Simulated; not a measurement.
# Ge₂F (quartet): one geometry, many settings

What do other methods and options give for Ge₂F (quartet) at this geometry, and how long do they take?

Computed with an electronic-structure code, Gaussian basis. Level: the settings change from run to run.

22 further runs of the same task are left out: 2 for a known fault of the program, 7 that didn't finish, 13 set aside as unsound or not needed.

### Step 1. What is computed

The geometry is a PBE0/def2-TZVP stationary point (not a proven minimum) of the parent state, kept for this charge and spin. No spin-orbit coupling is included. 

3 atoms, charge 0, spin multiplicity 4.

Atoms are counted from 1 here; the program's logs count them from 0.

Bond lengths: F1–Ge2 2.007 Å, F1–Ge3 2.007 Å, Ge2–Ge3 2.411 Å. Angles: Ge2–F1–Ge3 73.8°, F1–Ge2–Ge3 53.1°, F1–Ge3–Ge2 53.1°.

### Step 2. NEVPT2(5,7)/STO-3G

The input, in.yaml:

```yaml
crystal:
  periodic: [false, false, false]
  atoms:
    - {symbol: F, position_ang: [0.000000, -1.419044, 0.000000]}
    - {symbol: Ge, position_ang: [0.000000, 0.185570, 1.205501]}
    - {symbol: Ge, position_ang: [0.000000, 0.185570, -1.205501]}
basis:
  gaussian: {orbitals: STO-3G}
magnetization: {spin_polarized: false, initial_magnetization: 3}
correlation: {method: sc_nevpt2, electrons: valence, active_space: {window: {electrons: 5, orbitals: 7}}}
scf: {lower_state_search: off}
output: {forces: true}
```

Command:

```console
> dft run in.yaml --threads 1 --pin off --events-out ev --progress --plain --max-ram 2393MiB
```

Output:

```text
Functional definition: HF
  name "HF"
  cite "Fock, Z. Phys. 61, 126 (1930) doi:10.1007/BF01340294"
  parent pbe
  exchange = exact_x
  correlation = 0
these checks for a lower state are left out or cut short: stability, starts, cluster_reference, orbital_swaps, neighbouring_geometries, increment
427 factors; integrals over basis functions are off by at most 2.4e-5 eV
mean field evaluation 1: about -114325.3248 eV, gradient 1.3e1 eV
mean field evaluation 2: about -114325.3851 eV, gradient 1.3e1 eV
mean field evaluation 4: about -114326.2707 eV, gradient 1.1e0 eV
mean field evaluation 8: about -114326.2806 eV, gradient 5.3e-6 eV
mean field -114326.28059882 eV, -4201.4133188705 hartree, gradient 9.2e-7 eV, S^2 3.750000; 0 other end points of the search recorded, 0 dependent functions left out
reference -114326.28059882 eV, -4201.4133188705 hartree; 38, 35 occupied and 3, 6 virtual orbitals, 427 factors
state -114326.88966284 eV, -4201.4357015602 hartree
state -114326.88966284 eV, -4201.4357015602 hartree; corrected -114328.16964678 eV, -4201.4827401026 hartree
the calculation of the forces begins
WARN: the results are in doubt because the forces break the atoms' symmetry
Total energy: -114328.16964678 eV, -4201.4827401026 hartree
Atom 0 at     0.000000    -1.419044     0.000000 Å, force    -0.000000     3.305997    -0.031000 eV/Å
Atom 1 at     0.000000     0.185570     1.205501 Å, force     0.000000    -1.632366    -0.514903 eV/Å
Atom 2 at     0.000000     0.185570    -1.205501 Å, force     0.000000    -1.673630     0.545904 eV/Å
Dipole moment:    -0.000000    -0.054431     0.051538 e Å
In doubt: the forces break the atoms' symmetry
Checks for a lower state left out: stability, starts, cluster_reference, orbital_swaps, neighbouring_geometries, increment
```

It took 2.2 s on 1 thread of Arm Neoverse V2, shared host.

From the report: 115 determinants; active occupations 1.95, 1.00, 1.00, 1.00, 0.05, 0.01, 0.00. Mind the lines of doubt at the end of the log.

### Step 3. NEVPT4(SD)(5,7)/STO-3G

The input, in.yaml:

```yaml
crystal:
  periodic: [false, false, false]
  atoms:
    - {symbol: F, position_ang: [0.000000, -1.419044, 0.000000]}
    - {symbol: Ge, position_ang: [0.000000, 0.185570, 1.205501]}
    - {symbol: Ge, position_ang: [0.000000, 0.185570, -1.205501]}
basis:
  gaussian: {orbitals: STO-3G, fitting: {mean_field: def2-universal-jkfit}}
magnetization: {spin_polarized: false, initial_magnetization: 3}
correlation: {method: fic_nevpt4_sd, electrons: outside_noble_gas, active_space: {window: {electrons: 5, orbitals: 7}, states: [{multiplicity: 4, weights: [1, 0.5, 0.5]}], root: 1}}
```

Launched as before.

Output (excerpt; [...] marks lines left out):

```text
Functional definition: HF
  name "HF"
  cite "Fock, Z. Phys. 61, 126 (1930) doi:10.1007/BF01340294"
  parent pbe
[...]
609 factors; integrals over basis functions are off by at most 1.6e-2 eV
[...]
mean field -114326.30980122 eV, -4201.4143920387 hartree, gradient 1.4e-6 eV, S^2 3.750000; 2 other end points of the search recorded, 0 dependent functions left out
reference -114326.30980122 eV, -4201.4143920387 hartree; 38, 35 occupied and 3, 6 virtual orbitals, 609 factors
state -114326.89803528 eV, -4201.4360092419 hartree
state -114324.79118111 eV, -4201.3585837792 hartree
state -114324.30033814 eV, -4201.3405456325 hartree
state -114326.89803528 eV, -4201.4360092419 hartree; corrected -114328.58058556 eV, -4201.4978418242 hartree
state -114324.79118111 eV, -4201.3585837792 hartree; corrected -114326.46019309 eV, -4201.4199188381 hartree
state -114324.30033814 eV, -4201.3405456325 hartree; corrected -114326.33204181 eV, -4201.4152093653 hartree
Total energy: -114326.46019309 eV, -4201.4199188381 hartree
```

Wall time 4.5 s (1 thread of Arm Neoverse V2, shared host).


### Step 4. CASSCF(7,6)/STO-3G

The input, in.yaml:

```yaml
crystal:
  periodic: [false, false, false]
  atoms:
    - {symbol: F, position_ang: [0.000000, -1.419044, 0.000000]}
    - {symbol: Ge, position_ang: [0.000000, 0.185570, 1.205501]}
    - {symbol: Ge, position_ang: [0.000000, 0.185570, -1.205501]}
basis:
  gaussian: {orbitals: STO-3G}
magnetization: {spin_polarized: false, initial_magnetization: 3}
correlation: {active_space: {window: {electrons: 7, orbitals: 6}, states: [{multiplicity: 4, weights: [1, 0.5]}], root: 1}}
```

Same command.

Output:

```text
Functional definition: HF
  name "HF"
  cite "Fock, Z. Phys. 61, 126 (1930) doi:10.1007/BF01340294"
  parent pbe
  exchange = exact_x
  correlation = 0
554 factors; integrals over basis functions are off by at most 4.6e-8 eV
mean field evaluation 1: about -114325.3205 eV, gradient 1.3e1 eV
mean field evaluation 2: about -114325.3857 eV, gradient 1.3e1 eV
mean field evaluation 4: about -114326.2710 eV, gradient 1.1e0 eV
mean field evaluation 8: about -114326.2808 eV, gradient 5.6e-6 eV
mean field evaluation 16: about -114324.3138 eV, gradient 7.7e0 eV
mean field -114326.28082485 eV, -4201.4133271767 hartree, gradient 7.4e-7 eV, S^2 3.750000; 2 other end points of the search recorded, 0 dependent functions left out
reference -114326.28082485 eV, -4201.4133271767 hartree; 38, 35 occupied and 3, 6 virtual orbitals, 554 factors
state -114326.86294331 eV, -4201.4347196357 hartree
state -114324.17554160 eV, -4201.3359594443 hartree
Total energy: -114324.17554160 eV, -4201.3359594443 hartree
```

Run time: 2.3 s. Hardware: 1 thread of Arm Neoverse V2, shared host.

From the report: 90 determinants; active occupations (of the averaged states) 1.99, 1.96, 1.01, 1.00, 0.68, 0.37.

### Step 5. CCSD/def2-SVP

The input, in.yaml:

```yaml
crystal:
  periodic: [false, false, false]
  atoms:
    - {symbol: F, position_ang: [0.000000, -1.419044, 0.000000]}
    - {symbol: Ge, position_ang: [0.000000, 0.185570, 1.205501]}
    - {symbol: Ge, position_ang: [0.000000, 0.185570, -1.205501]}
basis:
  gaussian: {orbitals: def2-SVP}
magnetization: {spin_polarized: true, initial_magnetization: 3}
hamiltonian: {xc: {name: B3LYP}}
correlation: {method: ccsd, electrons: outside_noble_gas}
output: {forces: true}
```

Launched as before.

Output (excerpt; [...] marks lines left out):

```text
Functional definition: B3LYP
  name "B3LYP"
  cite "Stephens, Devlin, Chabalowski & Frisch, J. Phys. Chem. 98, 11623 (1994) doi:10.1021/j100096a001"
  cite "Becke, Phys. Rev. A 38, 3098 (1988) doi:10.1103/PhysRevA.38.3098"
  cite "Lee, Yang & Parr, Phys. Rev. B 37, 785 (1988) doi:10.1103/PhysRevB.37.785"
  cite "Vosko, Wilk & Nusair, Can. J. Phys. 58, 1200 (1980) doi:10.1139/p80-159"
[...]
754 factors; integrals over basis functions are off by at most 5.9e-4 eV
[...]
mean field -115737.39152839 eV, -4253.2706890466 hartree, gradient 4.4e-6 eV, S^2 3.756017; 9 other end points of the search recorded, 0 dependent functions left out
29 core orbitals not correlated: weight in the atoms' cores, before any rotation towards them, 0.965 or more for the frozen orbitals, at most 0.037 for the correlated occupied ones
reference -115634.44587647 eV, -4249.4875061176 hartree; 9, 6 occupied and 40, 43 virtual orbitals, 754 factors
second order -8.89728021 eV of doubles, -0.42852061 eV of singles
cycle   1  -8.92966584 eV  change    3.8e-1 eV  update   1.3e-1
[...]
cycle  17  -9.43516142 eV  change    1.1e-7 eV  update   1.1e-7
[...]
Total energy: -115643.88103788 eV, -4249.8342419043 hartree
Atom 0 at     0.000000    -1.419044     0.000000 Å, force    -0.000000     0.295883    -0.000000 eV/Å
Atom 1 at     0.000000     0.185570     1.205501 Å, force     0.000000    -0.147942     2.487829 eV/Å
Atom 2 at     0.000000     0.185570    -1.205501 Å, force     0.000000    -0.147942    -2.487829 eV/Å
Dipole moment:    -0.000000     0.308031    -0.000000 e Å
```

It took 25 s on 1 thread of Arm Neoverse V2, shared host; peak memory 0.29 GiB.

From the report: ⟨S²⟩ of the determinant 3.756 (pure quartet: 3.75); correlation -9.4352 eV; T1 0.017; largest double amplitude 0.07. The orbitals are Kohn-Sham ones, so correlation energy and T1 don't compare with those on Hartree-Fock orbitals.

### Step 6. HF/cc-pVDZ

The input, in.yaml:

```yaml
crystal:
  periodic: [false, false, false]
  atoms:
    - {symbol: F, position_ang: [0.000000, -1.419044, 0.000000]}
    - {symbol: Ge, position_ang: [0.000000, 0.185570, 1.205501]}
    - {symbol: Ge, position_ang: [0.000000, 0.185570, -1.205501]}
basis:
  gaussian: {orbitals: cc-pVDZ}
magnetization: {spin_polarized: true, initial_magnetization: 3}
hamiltonian: {xc: hf}
accuracy: high
scf: {lower_state_search: full}
output: {forces: true, orbitals: {seedname: orbitals}}
```

Launched as before.

Output (excerpt; [...] marks lines left out):

```text
Functional definition: HF
  name "HF"
  cite "Fock, Z. Phys. 61, 126 (1930) doi:10.1007/BF01340294"
  parent pbe
[...]
1385 factors; integrals over basis functions are off by at most 4.4e-9 eV
[...]
mean field -115650.44938810 eV, -4250.0756243225 hartree, gradient 2.7e-8 eV, S^2 3.809287; 9 other end points of the search recorded, 0 dependent functions left out
[...]
reference -115650.44938810 eV, -4250.0756243225 hartree; 38, 35 occupied and 30, 33 virtual orbitals, 1385 factors
Total energy: -115650.44938810 eV, -4250.0756243225 hartree
Atom 0 at     0.000000    -1.419044     0.000000 Å, force    -0.000000     0.404317    -0.000000 eV/Å
Atom 1 at     0.000000     0.185570     1.205501 Å, force    -0.000000    -0.202158     2.573754 eV/Å
Atom 2 at     0.000000     0.185570    -1.205501 Å, force     0.000000    -0.202158    -2.573754 eV/Å
Dipole moment:    -0.000000     0.363934    -0.000000 e Å
```

It took 18 s on 1 thread of Arm Neoverse V2, shared host; peak memory 0.31 GiB.

From the report: ⟨S²⟩ of the determinant 3.809 (pure quartet: 3.75).

### Step 7. CISD/cc-pVDZ

The input, in.yaml:

```yaml
crystal:
  periodic: [false, false, false]
  atoms:
    - {symbol: F, position_ang: [0.000000, -1.419044, 0.000000]}
    - {symbol: Ge, position_ang: [0.000000, 0.185570, 1.205501]}
    - {symbol: Ge, position_ang: [0.000000, 0.185570, -1.205501]}
basis:
  gaussian: {orbitals: cc-pVDZ}
magnetization: {spin_polarized: false, initial_magnetization: 3}
correlation: {active_space: {ras: {orbitals: [6, 3, 30], electrons: 15, max_holes: 2, max_particles: 2}, fixed_orbitals: true}}
scf: {lower_state_search: light}
```

Same command.

Output:

```text
Functional definition: HF
  name "HF"
  cite "Fock, Z. Phys. 61, 126 (1930) doi:10.1007/BF01340294"
  parent pbe
  exchange = exact_x
  correlation = 0
787 factors; integrals over basis functions are off by at most 6.7e-4 eV
mean field evaluation 1: about -115647.0517 eV, gradient 2.7e1 eV
mean field evaluation 2: about -115647.1372 eV, gradient 2.7e1 eV
mean field evaluation 4: about -115648.7295 eV, gradient 1.4e0 eV
mean field evaluation 8: about -115648.7639 eV, gradient 5.0e-2 eV
mean field evaluation 16: about -115648.7640 eV, gradient 8.8e-3 eV
mean field evaluation 32: about -115648.7639 eV, gradient 2.8e-3 eV
mean field evaluation 64: about -115648.3388 eV, gradient 1.3e-1 eV
mean field -115650.19688400 eV, -4250.0663449682 hartree, gradient 3.1e-6 eV, S^2 3.750000; 6 other end points of the search recorded, 0 dependent functions left out
reference -115650.19688400 eV, -4250.0663449682 hartree; 38, 35 occupied and 30, 33 virtual orbitals, 787 factors
state -115658.39585418 eV, -4250.3676515647 hartree
Total energy: -115658.39585418 eV, -4250.3676515647 hartree
```

It took 21 s on 1 thread of Arm Neoverse V2, shared host.

From the report: 107,626 determinants.

### Step 8. The runs in one table

Where basis and cores are those of an earlier UCCSDT(Q)/cc-pVDZ run (-115659.6246 eV), and the state is the same kind, the miss against it is given. † marks a result that the program doubts.

| level | correlated | functions | energy (eV) | from UCCSDT(Q) (meV) | time |
| --- | --- | --- | --- | --- | --- |
| NEVPT2(5,7)/STO-3G † | valence | 41 | -114328.1696 |  | 2.2 s |
| NEVPT4(SD)(5,7)/STO-3G (excited root 1 of an average) | outside noble gas | 41 | -114326.4602 |  | 4.5 s |
| CASSCF(7,6)/STO-3G (excited root 1 of an average) |  | 41 | -114324.1755 |  | 2.3 s |
| CCSD/def2-SVP (on B3LYP orbitals) | outside noble gas | 78 | -115643.8810 |  | 25 s |
| HF/cc-pVDZ |  | 68 | -115650.4494 | 9175.2 | 18 s |
| CISD/cc-pVDZ | outside noble gas | 68 | -115658.3959 | 1228.7 | 21 s |

### Step 9. Results

| quantity | value |
| --- | --- |
| runs | 6 |
| quickest | NEVPT2(5,7)/STO-3G †, 2.2 s |
| slowest | CCSD/def2-SVP (on B3LYP orbitals), 25 s |

Total energies in different bases, with other cores or another treatment of relativity can't be set against each other. CCSD/def2-SVP (on B3LYP orbitals) took 11 times as long as NEVPT2(5,7)/STO-3G †; the jobs differ in more than the method. Hartree-Fock, CASSCF and CASCI lack dynamic correlation by design.
